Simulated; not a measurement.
# ThTe: elastic constants, part 2 of 3

How stiff is the crystal, and how unevenly? Runs: atoms relaxed in the deposited cell (PAW); reference run (PAW and LAPW).

DFT LDA. Earlier steps stand in the parts before.

**3. Reference run, PAW**

input.yaml reads:

```yaml
crystal:
  lattice:
    - [3.838, 0.0, 0.0]
    - [0.0, 3.838, 0.0]
    - [0.0, 0.0, 3.838]
  atoms:
    - { symbol: Th, position: [0.5, 0.5, 0.5] }
    - { symbol: Te, position: [0.0, 0.0, 0.0] }
kpoints:
  mp_grid: { grid: [12, 12, 12] }
scf:
  occupations: { method: fermi_dirac, width: 0.05 }
hamiltonian:
  xc: lda
  pseudopotentials: { kind: paw }
elastic:
  mode: relaxed_ion
  stencil: four_point
  amplitude: 0.003
```

Started as:

```
dft run input.yaml --threads 1 --pin off --max-ram 2560MiB --backend cpu --events-out ev --progress --plain --runs-dir out
```

The log of the run:

```text
Engine: dft
Pseudopotentials: kind: paw
Pseudopotential: Th, paw, valence charge 12, recommended cutoff 420 eV (normal), Th.paw
Pseudopotential: Te, paw, valence charge 16, recommended cutoff 420 eV (normal), Te.paw
Functional definition: SPW92
  exchange = slater_x
  correlation = pw_c
Crystal: 2 atoms, lattice volume = 56.535 Å³
Basis set: ecut = 420 eV, 1141 PW (Γ)
Bands: 18, of which v1, the nominal top of the filled ones, is band 14 counted from 1 (13 counted from 0)
Symmetry: 48 space group operations
Space group: Pm-3m (ITA 221), of the structure as read, at distance tolerance 3.8e-5 Å
k-points: 84 of 1728
Non-local potential: Th, projectors of the file, l = 0: 3, l = 1: 2, l = 2: 2, l = 3: 3
Non-local potential: Te, projectors of the file, l = 0: 2, l = 1: 2, l = 2: 2, l = 3: 2
PAW form: soft (Blöchl's): semilocal exchange-correlation on the pseudo side does not see the compensation charge
PAW frozen core: Th, regenerated for the run's functional, and the local potential with it (the file was generated under x = pbe(κ = 0.804, μ = 0.2195149727645171), c = pbe(β = 0.06672455060314922))
PAW frozen core: Te, regenerated for the run's functional, and the local potential with it (the file was generated under x = pbe(κ = 0.804, μ = 0.2195149727645171), c = pbe(β = 0.06672455060314922))
PAW one-centre angular grid: Th, 590 points (default); XC on 64 Gauss nodes
PAW one-centre angular grid: Te, 590 points (default); XC on 64 Gauss nodes
Initial density: superposition of atomic densities (neutral atoms: chi_scale 0, normalization atom), corrected by the library's trained network
Initial wavefunctions: pseudopotential atomic-orbital guess
Functional: x = slater, c = lda
SCF iter   1: F=—  HF=-19701.871141 eV  |F-HF|=—  |Δ(HF+E_count)|=         —  Δρ=6.05e-3  dr2=1.10e-2  ethr=1.77e-3  ⟨swp⟩=5.5  Hψ=7135  notcnv=0
preconditioner: auto → Kerker (q_TF=auto, 2.427 Å⁻¹)  [metal: Δε(μ)=0.081 eV  Ē_g=10.987 eV  σ=0.050 eV  W_gap=0.39  n_scr=18 (ndim 8)  ℏωp=19.8 eV  f_vac=0.000  D(μ)=1.02/eV (n_scr^D=6)]
SCF iter   2: F=—  HF=-19701.868677 eV  |F-HF|=—  |Δ(HF+E_count)|=   2.46e-3  Δρ=3.57e-3  dr2=4.18e-3  ethr=3.91e-5  ⟨swp⟩=1.9  Hψ=2667  notcnv=0
SCF iter   3: F=—  HF=-19701.867834 eV  |F-HF|=—  |Δ(HF+E_count)|=   8.43e-4  Δρ=4.93e-4  dr2=1.60e-4  ethr=1.49e-5  ⟨swp⟩=2.6  Hψ=2636  notcnv=0
SCF iter   4: F=—  HF=-19701.867803 eV  |F-HF|=—  |Δ(HF+E_count)|=   3.08e-5  Δρ=1.04e-4  dr2=6.82e-6  ethr=5.71e-7  ⟨swp⟩=2.2  Hψ=2567  notcnv=0
SCF iter   5: F=—  HF=-19701.867802 eV  |F-HF|=—  |Δ(HF+E_count)|=   7.12e-7  Δρ=4.90e-5  dr2=9.00e-7  ethr=2.44e-8  ⟨swp⟩=2.0  Hψ=2693  notcnv=0
SCF iter   6: F=—  HF=-19701.867802 eV  |F-HF|=—  |Δ(HF+E_count)|=   2.84e-7  Δρ=7.98e-6  dr2=3.37e-8  ethr=3.22e-9  ⟨swp⟩=2.0  Hψ=2529  notcnv=0
SCF iter   7: F=—  HF=-19701.867802 eV  |F-HF|=—  |Δ(HF+E_count)|=   2.78e-9  Δρ=1.78e-6  dr2=1.64e-9  ethr=1.20e-10  ⟨swp⟩=2.2  Hψ=1984  notcnv=0
SCF iter   8: F=—  HF=-19701.867802 eV  |F-HF|=—  |Δ(HF+E_count)|=  3.64e-12  Δρ=3.41e-7  dr2=9.29e-11  ethr=5.85e-12  ⟨swp⟩=2.5  Hψ=2539  notcnv=0
SCF iter   9: F=—  HF=-19701.867802 eV  |F-HF|=—  |Δ(HF+E_count)|=  1.82e-11  Δρ=7.22e-8  dr2=2.57e-12  ethr=3.32e-13 (applied; sched 1.00e-12)  ⟨swp⟩=2.0  Hψ=2213  notcnv=0
SCF iter  10: F=-19701.867802 eV  HF=-19701.867802 eV  |F-HF|=3.64e-12  |Δ(HF+E_count)|=    0.00e0  Δρ=1.36e-8  dr2=8.68e-14  ethr=1.00e-12  ⟨swp⟩=4.0  Hψ=7181  notcnv=0
the search or the solves at the SCF's close seem to have found levels that the self-consistency loop had missed (the run counts 1). By its estimate they hold under 1e-12 electrons; where the run keeps them, the occupations were computed again with them
SCF 1 converged in 10 iterations: F = -19701.867802 eV  dr2 = 8.68e-14
Crystal: 2 atoms, lattice volume = 56.195 Å³
Basis set: ecut = 420 eV, 1093 PW (Γ)
Symmetry: 16 space group operations
k-points: 196 of 1728
Initial density: handed on by an earlier stage of this run
Initial wavefunctions: those handed on with the density
iter 1 solved again at ethr=1.07e-6 eV; its pass at ethr=3.10e-3 eV (dr2=3.00e-4 eV) is discarded
SCF iter   1: F=—  HF=-19701.875440 eV  |F-HF|=—  |Δ(HF+E_count)|=         —  Δρ=5.24e-4  dr2=3.51e-4  ethr=1.07e-6  ⟨swp⟩=2.2  Hψ=26076  notcnv=0
preconditioner: auto → Kerker (q_TF=auto, 2.429 Å⁻¹)  [metal: Δε(μ)=0.080 eV  Ē_g=10.979 eV  σ=0.050 eV  W_gap=0.38  n_scr=18 (ndim 8)  ℏωp=19.8 eV  f_vac=0.000  D(μ)=1.06/eV (n_scr^D=6)]
SCF iter   2: F=—  HF=-19701.875369 eV  |F-HF|=—  |Δ(HF+E_count)|=   7.15e-5  Δρ=3.11e-4  dr2=1.21e-4  ethr=1.07e-6  ⟨swp⟩=1.9  Hψ=3898  notcnv=0
SCF iter   3: F=—  HF=-19701.875330 eV  |F-HF|=—  |Δ(HF+E_count)|=   3.91e-5  Δρ=5.05e-5  dr2=2.64e-6  ethr=4.33e-7  ⟨swp⟩=2.0  Hψ=4334  notcnv=0
SCF iter   4: F=—  HF=-19701.875327 eV  |F-HF|=—  |Δ(HF+E_count)|=   3.00e-6  Δρ=1.64e-5  dr2=1.58e-7  ethr=9.44e-9  ⟨swp⟩=2.8  Hψ=5899  notcnv=0
SCF iter   5: F=—  HF=-19701.875327 eV  |F-HF|=—  |Δ(HF+E_count)|=   2.92e-8  Δρ=3.96e-6  dr2=9.58e-9  ethr=5.66e-10  ⟨swp⟩=2.2  Hψ=4647  notcnv=0
SCF iter   6: F=—  HF=-19701.875327 eV  |F-HF|=—  |Δ(HF+E_count)|=   1.79e-9  Δρ=7.73e-7  dr2=4.09e-10  ethr=3.42e-11  ⟨swp⟩=2.1  Hψ=4429  notcnv=0
SCF iter   7: F=—  HF=-19701.875327 eV  |F-HF|=—  |Δ(HF+E_count)|=  7.28e-11  Δρ=1.43e-7  dr2=1.44e-11  ethr=1.46e-12  ⟨swp⟩=2.1  Hψ=4715  notcnv=0
SCF iter   8: F=—  HF=-19701.875327 eV  |F-HF|=—  |Δ(HF+E_count)|=  3.64e-12  Δρ=3.28e-8  dr2=7.34e-13  ethr=5.13e-14 (applied; sched 1.00e-12)  ⟨swp⟩=2.2  Hψ=5083  notcnv=0
SCF iter   9: F=-19701.875327 eV  HF=-19701.875327 eV  |F-HF|=0.00e0  |Δ(HF+E_count)|=  3.64e-12  Δρ=5.81e-9  dr2=2.11e-14  ethr=1.00e-12  ⟨swp⟩=5.4  Hψ=14236  notcnv=0
SCF 2 converged in 9 iterations: F = -19701.875327 eV  dr2 = 2.11e-14
Crystal: 2 atoms, lattice volume = 56.874 Å³
iter 1 solved again at ethr=8.40e-10 eV; its pass at ethr=3.10e-3 eV (dr2=2.35e-7 eV) is discarded
SCF iter   1: F=—  HF=-19701.858290 eV  |F-HF|=—  |Δ(HF+E_count)|=         —  Δρ=1.29e-4  dr2=2.35e-7  ethr=8.40e-10  ⟨swp⟩=3.2  Hψ=27166  notcnv=0
preconditioner: auto → Kerker (q_TF=auto, 2.424 Å⁻¹)  [metal: Δε(μ)=0.076 eV  Ē_g=10.957 eV  σ=0.050 eV  W_gap=0.36  n_scr=18 (ndim 8)  ℏωp=19.7 eV  f_vac=0.000  D(μ)=1.02/eV (n_scr^D=6)]
SCF iter   2: F=—  HF=-19701.858294 eV  |F-HF|=—  |Δ(HF+E_count)|=   4.79e-6  Δρ=6.56e-5  dr2=6.26e-8  ethr=8.39e-10  ⟨swp⟩=1.0  Hψ=3528  notcnv=0
SCF iter   3: F=—  HF=-19701.858296 eV  |F-HF|=—  |Δ(HF+E_count)|=   1.65e-6  Δρ=8.08e-7  dr2=4.16e-10  ethr=2.24e-10  ⟨swp⟩=1.2  Hψ=3571  notcnv=0
SCF iter   4: F=—  HF=-19701.858296 eV  |F-HF|=—  |Δ(HF+E_count)|=  3.27e-11  Δρ=1.98e-7  dr2=2.51e-11  ethr=1.49e-12  ⟨swp⟩=2.0  Hψ=4777  notcnv=0
SCF iter   5: F=—  HF=-19701.858296 eV  |F-HF|=—  |Δ(HF+E_count)|=  7.28e-12  Δρ=4.93e-8  dr2=2.22e-12  ethr=8.98e-14 (applied; sched 1.00e-12)  ⟨swp⟩=2.2  Hψ=5993  notcnv=0
SCF iter   6: F=—  HF=-19701.858296 eV  |F-HF|=—  |Δ(HF+E_count)|=  1.09e-11  Δρ=1.46e-8  dr2=1.58e-13  ethr=7.92e-15 (applied; sched 1.00e-12)  ⟨swp⟩=2.0  Hψ=6124  notcnv=0
SCF iter   7: F=-19701.858296 eV  HF=-19701.858296 eV  |F-HF|=3.64e-12  |Δ(HF+E_count)|=    0.00e0  Δρ=3.18e-9  dr2=6.88e-15  ethr=1.00e-12  ⟨swp⟩=4.9  Hψ=13094  notcnv=0
SCF 3 converged in 7 iterations: F = -19701.858296 eV  dr2 = 6.88e-15
Crystal: 2 atoms, lattice volume = 56.704 Å³
SCF iter   1: F=—  HF=-19701.863290 eV  |F-HF|=—  |Δ(HF+E_count)|=         —  Δρ=4.46e-5  dr2=2.32e-8  ethr=1.00e-12  ⟨swp⟩=14.6  Hψ=34049  notcnv=0
preconditioner: auto → Kerker (q_TF=auto, 2.426 Å⁻¹)  [metal: Δε(μ)=0.079 eV  Ē_g=10.964 eV  σ=0.050 eV  W_gap=0.38  n_scr=18 (ndim 8)  ℏωp=19.7 eV  f_vac=0.000  D(μ)=1.03/eV (n_scr^D=6)]
SCF iter   2: F=—  HF=-19701.863291 eV  |F-HF|=—  |Δ(HF+E_count)|=   5.70e-7  Δρ=2.26e-5  dr2=5.95e-9  ethr=1.00e-12  ⟨swp⟩=1.0  Hψ=5099  notcnv=0
SCF iter   3: F=—  HF=-19701.863291 eV  |F-HF|=—  |Δ(HF+E_count)|=   1.97e-7  Δρ=1.03e-8  dr2=1.05e-13  ethr=1.00e-12  ⟨swp⟩=1.0  Hψ=3528  notcnv=0
SCF iter   4: F=-19701.863291 eV  HF=-19701.863291 eV  |F-HF|=0.00e0  |Δ(HF+E_count)|=    0.00e0  Δρ=4.42e-9  dr2=2.08e-14  ethr=1.00e-12  ⟨swp⟩=5.2  Hψ=13066  notcnv=0
SCF 4 converged in 4 iterations: F = -19701.863291 eV  dr2 = 2.08e-14
Crystal: 2 atoms, lattice volume = 56.365 Å³
Basis set: ecut = 420 eV, 1117 PW (Γ)
SCF iter   1: F=—  HF=-19701.871819 eV  |F-HF|=—  |Δ(HF+E_count)|=         —  Δρ=2.24e-5  dr2=5.84e-9  ethr=1.00e-12  ⟨swp⟩=15.0  Hψ=34323  notcnv=0
preconditioner: auto → Kerker (q_TF=auto, 2.428 Å⁻¹)  [metal: Δε(μ)=0.082 eV  Ē_g=10.977 eV  σ=0.050 eV  W_gap=0.39  n_scr=18 (ndim 8)  ℏωp=19.8 eV  f_vac=0.000  D(μ)=1.04/eV (n_scr^D=6)]
SCF iter   2: F=—  HF=-19701.871819 eV  |F-HF|=—  |Δ(HF+E_count)|=   1.43e-7  Δρ=1.14e-5  dr2=1.50e-9  ethr=1.00e-12  ⟨swp⟩=1.0  Hψ=5096  notcnv=0
SCF iter   3: F=—  HF=-19701.871819 eV  |F-HF|=—  |Δ(HF+E_count)|=   4.94e-8  Δρ=1.20e-8  dr2=1.30e-13  ethr=1.00e-12  ⟨swp⟩=1.0  Hψ=3528  notcnv=0
SCF iter   4: F=-19701.871819 eV  HF=-19701.871819 eV  |F-HF|=3.64e-12  |Δ(HF+E_count)|=  3.64e-12  Δρ=5.74e-9  dr2=3.42e-14  ethr=1.00e-12  ⟨swp⟩=5.2  Hψ=13334  notcnv=0
SCF 5 converged in 4 iterations: F = -19701.871819 eV  dr2 = 3.42e-14
Crystal: 2 atoms, lattice volume = 56.534 Å³
Symmetry: 8 space group operations
k-points: 301 of 1728
iter 1 solved again at ethr=9.91e-8 eV; its pass at ethr=3.10e-3 eV (dr2=2.77e-5 eV) is discarded
SCF iter   1: F=—  HF=-19701.867554 eV  |F-HF|=—  |Δ(HF+E_count)|=         —  Δρ=2.93e-4  dr2=6.15e-5  ethr=9.91e-8  ⟨swp⟩=3.0  Hψ=43351  notcnv=0
eigensolver tolerance schedule calibrated: the retry pair's looser diagonalisation under-reported the residual by θ = 0.55 (0.12/decade); ethr = c·dr2/N_el runs at the constant in force after the calibration composes with the one it found (an armed cap, an earlier calibration), c = 6.7e-2
preconditioner: auto → Kerker (q_TF=auto, 2.427 Å⁻¹)  [metal: Δε(μ)=0.061 eV  Ē_g=10.970 eV  σ=0.050 eV  W_gap=0.29  n_scr=18 (ndim 8)  ℏωp=19.8 eV  f_vac=0.000  D(μ)=1.03/eV (n_scr^D=6)]
SCF iter   2: F=—  HF=-19701.867540 eV  |F-HF|=—  |Δ(HF+E_count)|=   1.37e-5  Δρ=1.81e-4  dr2=2.51e-5  ethr=9.91e-8  ⟨swp⟩=1.9  Hψ=6819  notcnv=0
SCF iter   3: F=—  HF=-19701.867532 eV  |F-HF|=—  |Δ(HF+E_count)|=   8.27e-6  Δρ=2.48e-5  dr2=2.41e-7  ethr=6.01e-8  ⟨swp⟩=2.0  Hψ=7810  notcnv=0
SCF iter   4: F=—  HF=-19701.867532 eV  |F-HF|=—  |Δ(HF+E_count)|=   2.48e-7  Δρ=3.39e-6  dr2=3.89e-9  ethr=5.77e-10  ⟨swp⟩=2.1  Hψ=8204  notcnv=0
SCF iter   5: F=—  HF=-19701.867532 eV  |F-HF|=—  |Δ(HF+E_count)|=  7.02e-10  Δρ=5.84e-7  dr2=9.67e-11  ethr=9.32e-12  ⟨swp⟩=2.2  Hψ=9332  notcnv=0
SCF iter   6: F=—  HF=-19701.867532 eV  |F-HF|=—  |Δ(HF+E_count)|=  2.55e-11  Δρ=6.98e-8  dr2=2.57e-12  ethr=2.32e-13 (applied; sched 1.00e-12)  ⟨swp⟩=2.0  Hψ=9353  notcnv=0
SCF iter   7: F=—  HF=-19701.867532 eV  |F-HF|=—  |Δ(HF+E_count)|=  7.28e-12  Δρ=2.43e-8  dr2=2.54e-13  ethr=1.00e-12  ⟨swp⟩=6.0  Hψ=23248  notcnv=0
SCF iter   8: F=-19701.867532 eV  HF=-19701.867532 eV  |F-HF|=3.64e-12  |Δ(HF+E_count)|=  3.64e-12  Δρ=6.42e-9  dr2=2.37e-14  ethr=1.00e-12  ⟨swp⟩=4.2  Hψ=17492  notcnv=0
SCF 6 converged in 8 iterations: F = -19701.867532 eV  dr2 = 2.37e-14
iter 1 solved again at ethr=4.35e-10 eV; its pass at ethr=3.10e-3 eV (dr2=1.22e-7 eV) is discarded
SCF iter   1: F=—  HF=-19701.867529 eV  |F-HF|=—  |Δ(HF+E_count)|=         —  Δρ=8.48e-5  dr2=1.23e-7  ethr=4.35e-10  ⟨swp⟩=2.9  Hψ=40422  notcnv=0
preconditioner: auto → Kerker (q_TF=auto, 2.427 Å⁻¹)  [metal: Δε(μ)=0.058 eV  Ē_g=10.970 eV  σ=0.050 eV  W_gap=0.28  n_scr=18 (ndim 8)  ℏωp=19.8 eV  f_vac=0.000  D(μ)=1.03/eV (n_scr^D=6)]
SCF iter   2: F=—  HF=-19701.867531 eV  |F-HF|=—  |Δ(HF+E_count)|=   2.03e-6  Δρ=4.30e-5  dr2=3.68e-8  ethr=4.35e-10  ⟨swp⟩=1.0  Hψ=5418  notcnv=0
SCF iter   3: F=—  HF=-19701.867532 eV  |F-HF|=—  |Δ(HF+E_count)|=   6.99e-7  Δρ=1.21e-6  dr2=9.08e-10  ethr=1.31e-10  ⟨swp⟩=1.6  Hψ=5725  notcnv=0
SCF iter   4: F=—  HF=-19701.867532 eV  |F-HF|=—  |Δ(HF+E_count)|=  3.27e-11  Δρ=2.27e-7  dr2=2.40e-11  ethr=3.24e-12  ⟨swp⟩=2.0  Hψ=7114  notcnv=0
SCF iter   5: F=—  HF=-19701.867532 eV  |F-HF|=—  |Δ(HF+E_count)|=  7.28e-12  Δρ=4.93e-8  dr2=1.59e-12  ethr=8.56e-14 (applied; sched 1.00e-12)  ⟨swp⟩=2.6  Hψ=9502  notcnv=0
SCF iter   6: F=—  HF=-19701.867532 eV  |F-HF|=—  |Δ(HF+E_count)|=  3.64e-12  Δρ=1.48e-8  dr2=1.42e-13  ethr=5.66e-15 (applied; sched 1.00e-12)  ⟨swp⟩=2.0  Hψ=9280  notcnv=0
SCF iter   7: F=-19701.867532 eV  HF=-19701.867532 eV  |F-HF|=3.64e-12  |Δ(HF+E_count)|=  3.64e-12  Δρ=3.56e-9  dr2=7.95e-15  ethr=1.00e-12  ⟨swp⟩=4.9  Hψ=19519  notcnv=0
SCF 7 converged in 7 iterations: F = -19701.867532 eV  dr2 = 7.95e-15
SCF iter   1: F=—  HF=-19701.867735 eV  |F-HF|=—  |Δ(HF+E_count)|=         —  Δρ=3.21e-5  dr2=1.20e-8  ethr=1.00e-12  ⟨swp⟩=14.6  Hψ=52686  notcnv=0
preconditioner: auto → Kerker (q_TF=auto, 2.427 Å⁻¹)  [metal: Δε(μ)=0.070 eV  Ē_g=10.970 eV  σ=0.050 eV  W_gap=0.34  n_scr=18 (ndim 8)  ℏωp=19.8 eV  f_vac=0.000  D(μ)=1.03/eV (n_scr^D=6)]
SCF iter   2: F=—  HF=-19701.867735 eV  |F-HF|=—  |Δ(HF+E_count)|=   2.96e-7  Δρ=1.63e-5  dr2=3.07e-9  ethr=1.00e-12  ⟨swp⟩=1.0  Hψ=7833  notcnv=0
SCF iter   3: F=-19701.867735 eV  HF=-19701.867735 eV  |F-HF|=3.64e-12  |Δ(HF+E_count)|=   1.02e-7  Δρ=3.63e-9  dr2=4.73e-15  ethr=1.00e-12  ⟨swp⟩=4.7  Hψ=23268  notcnv=0
SCF 8 converged in 3 iterations: F = -19701.867735 eV  dr2 = 4.73e-15
SCF iter   1: F=—  HF=-19701.867735 eV  |F-HF|=—  |Δ(HF+E_count)|=         —  Δρ=3.21e-5  dr2=1.20e-8  ethr=1.00e-12  ⟨swp⟩=14.4  Hψ=53936  notcnv=0
SCF iter   2: F=—  HF=-19701.867735 eV  |F-HF|=—  |Δ(HF+E_count)|=   2.96e-7  Δρ=1.63e-5  dr2=3.07e-9  ethr=1.00e-12  ⟨swp⟩=1.0  Hψ=7831  notcnv=0
SCF iter   3: F=-19701.867735 eV  HF=-19701.867735 eV  |F-HF|=3.64e-12  |Δ(HF+E_count)|=   1.02e-7  Δρ=3.93e-9  dr2=5.96e-15  ethr=1.00e-12  ⟨swp⟩=4.8  Hψ=23339  notcnv=0
SCF 9 converged in 3 iterations: F = -19701.867735 eV  dr2 = 5.96e-15
SCF converged after 10 iterations
Free energy (F): -19701.867802 eV
Harris-Foulkes:  -19701.867802 eV  (|F-HF|=3.64e-12)
Internal energy: -19701.858956 eV  (E = F + TS)
E sigma→0 (E₀):  -19701.863379 eV
Entropy (-TS):   -0.008846 eV (-4.423 meV/atom)
Fermi energy:    15.277716 eV
--- Per-component energies (eV) ---
  E_band       = -184.920698
  E_kinetic    = 408.981939
  E_local      = -1366.299948  (includes V_loc(G=0)·N_el)
  E_nonlocal   = -143.443870
  E_hartree    = 817.216077
  E_xc         = -511.672419
  E_vxc        = -285.924466  (∫ρ·V_xc dr)
  E_paw        = -16200.849925  (= ΣΔE_a)
  E_vpaw       = -432.666294  (= ΣTr[D̂ρ^β])
  E_aug_tail   = -0.000201  (compensation charges beyond the density's cutoff)
  E_ewald      = -2706.710148
  E_core_change = 0.919540  (= ΣΔE_core)
  E_smearing   = -0.008846  (= −TS)
  E_closure    = 0.000000  (closes the sum)
  Σ components = -19701.867802   (vs F -19701.867802, Δ=0.00e0)
--- Forces (eV/Å), atoms counted from 1 ---
  atom   1  Th     0.00000000     0.00000000     0.00000000
  atom   2  Te     0.00000000     0.00000000     0.00000000
  max |Σ_I F_I| component: 1.35e-29 eV/Å
--- Stress (GPa, compression-positive) ---
       -4.029078      -0.000000       0.000000
        0.000000      -4.029078       0.000000
        0.000000       0.000000      -4.029078
  P = ⅓ Tr σ = -4.0291 GPa (-40.291 kbar)
--- Band table (eV; the first three rows and the last of 84) ---
  k-point 0: bands = ["-25.0012", "-22.1338", "-22.1338", "-22.1338", "-22.1291", "-22.1291", "-2.5500", "-2.5500", "-2.5500", "2.0912", "13.2218", "13.2218", "13.2554", "13.2554", "13.2554", "16.5400", "16.5400", "16.5400"]
  k-point 1: bands = ["-24.9989", "-22.1339", "-22.1339", "-22.1338", "-22.1291", "-22.1286", "-2.6283", "-2.5430", "-2.5430", "2.1929", "12.4914", "13.1948", "13.1948", "13.2642", "13.7309", "16.4953", "16.5304", "16.5304"]
  k-point 2: bands = ["-24.9929", "-22.1344", "-22.1344", "-22.1338", "-22.1291", "-22.1273", "-2.8294", "-2.5237", "-2.5237", "2.4674", "11.4896", "13.0284", "13.0284", "13.3881", "14.3111", "16.3622", "16.5149", "16.5149"]
  k-point 83: bands = ["-24.9055", "-22.1381", "-22.1381", "-22.1381", "-22.1177", "-22.1177", "-3.0597", "-3.0597", "-3.0597", "3.9777", "9.4398", "9.4398", "9.4398", "16.6612", "16.6612", "16.6612", "17.2247", "17.2247"]
--- Elastic constants: 2 strain directions × 4 members + reference (group order 48) ---
  dense FFT box of the reference and of every strained cell: 27×27×27
  strains applied: 11, 23; error gains: componentwise 1.00 (the most a stress slope's error grows in a printed constant), spectral 1.73 (1 for all six strains in a standard setting)
  C = ∂σ_k/∂η_j (tension-positive GPa; Voigt order 11 22 33 23 13 12):
       156.017     42.180     42.180     -0.000     -0.000     -0.000
        42.180    156.017     42.180     -0.000     -0.000     -0.000
        42.180     42.180    156.017     -0.000     -0.000     -0.000
         0.000     -0.000     -0.000     44.414      0.000      0.000
         0.000      0.000     -0.000     -0.000     44.414     -0.000
         0.000     -0.000      0.000      0.000      0.000     44.414
  reference stress σ⁰ (GPa):      4.029      4.029      4.029     -0.000     -0.000      0.000
  C* (energy form; C + prestress term) asymmetry max|C*_kj − C*_jk| = 3.553e-14 GPa — a small one proves nothing (zero by symmetry where the batch's group is 432, −43m or m−3m); a large one is finite-difference/SCF noise where every solve meets its electron count
  moduli (Voigt/Reuss/Hill, GPa): K = 80.13/80.13/80.13   G = 49.42/48.69/49.05   E = 122.22   ν = 0.246
  mechanically stable: yes (min eigenvalue of sym C = 44.41 GPa)
  strain η (Voigt 11):  stress-route row diagonal C_11 = 156.02 GPa, energy-path curvature d²(F+E_count+ΔE)/dδ²/Ω₀ = 156.05 GPa
    cells at ±δ against ±2δ: C11 156.02 and 156.05 GPa, apart by 0.02 % of the column's largest entry
         δ    σ_11 (GPa)             F (eV)   n_scf  n_hpsi   n_pw
    -6.000e-3       3.0728      -19701.8753269       9   77561   1116   relax 0 steps, max|allowed force component| 3.94e-31 eV/Å
    -3.000e-3       3.5560      -19701.8718191       4   60533   1120   relax 0 steps, max|allowed force component| 4.73e-30 eV/Å
     3.000e-3       4.4922      -19701.8632911       4   59998   1141   relax 0 steps, max|allowed force component| 1.79e-29 eV/Å
     6.000e-3       4.9454      -19701.8582960       7   68507   1141   relax 0 steps, max|allowed force component| 7.89e-31 eV/Å
  strain η (Voigt 23):  stress-route row diagonal C_44 = 44.41 GPa, energy-path curvature d²(F+E_count+ΔE)/dδ²/Ω₀ = 42.42 GPa
    cells at ±δ against ±2δ: C44 44.42 and 44.42 GPa, apart by 0.02 % of the column's largest entry
         δ    σ_23 (GPa)             F (eV)   n_scf  n_hpsi   n_pw
    -6.000e-3      -0.2665      -19701.8675316       8  131945   1124   relax 0 steps, max|allowed force component| 2.12e-29 eV/Å
    -3.000e-3      -0.1332      -19701.8677350       3   91450   1141   relax 0 steps, max|allowed force component| 7.89e-31 eV/Å
     3.000e-3       0.1332      -19701.8677350       3   90139   1141   relax 0 steps, max|allowed force component| 3.16e-30 eV/Å
     6.000e-3       0.2665      -19701.8675316       7  103306   1124   relax 0 steps, max|allowed force component| 8.04e-30 eV/Å
```

It took 80 s on 1 thread of Intel Xeon Platinum 8488C (Sapphire Rapids), shared host; peak memory 0.62 GiB.

C in GPa (Voigt order xx, yy, zz, yz, xz, xy):

```
156.0  42.2  42.2   0.0   0.0   0.0
 42.2 156.0  42.2   0.0   0.0   0.0
 42.2  42.2 156.0   0.0   0.0   0.0
  0.0   0.0   0.0  44.4   0.0   0.0
  0.0   0.0   0.0   0.0  44.4   0.0
  0.0   0.0   0.0   0.0   0.0  44.4
```

(Continued in part 3 of 3.)
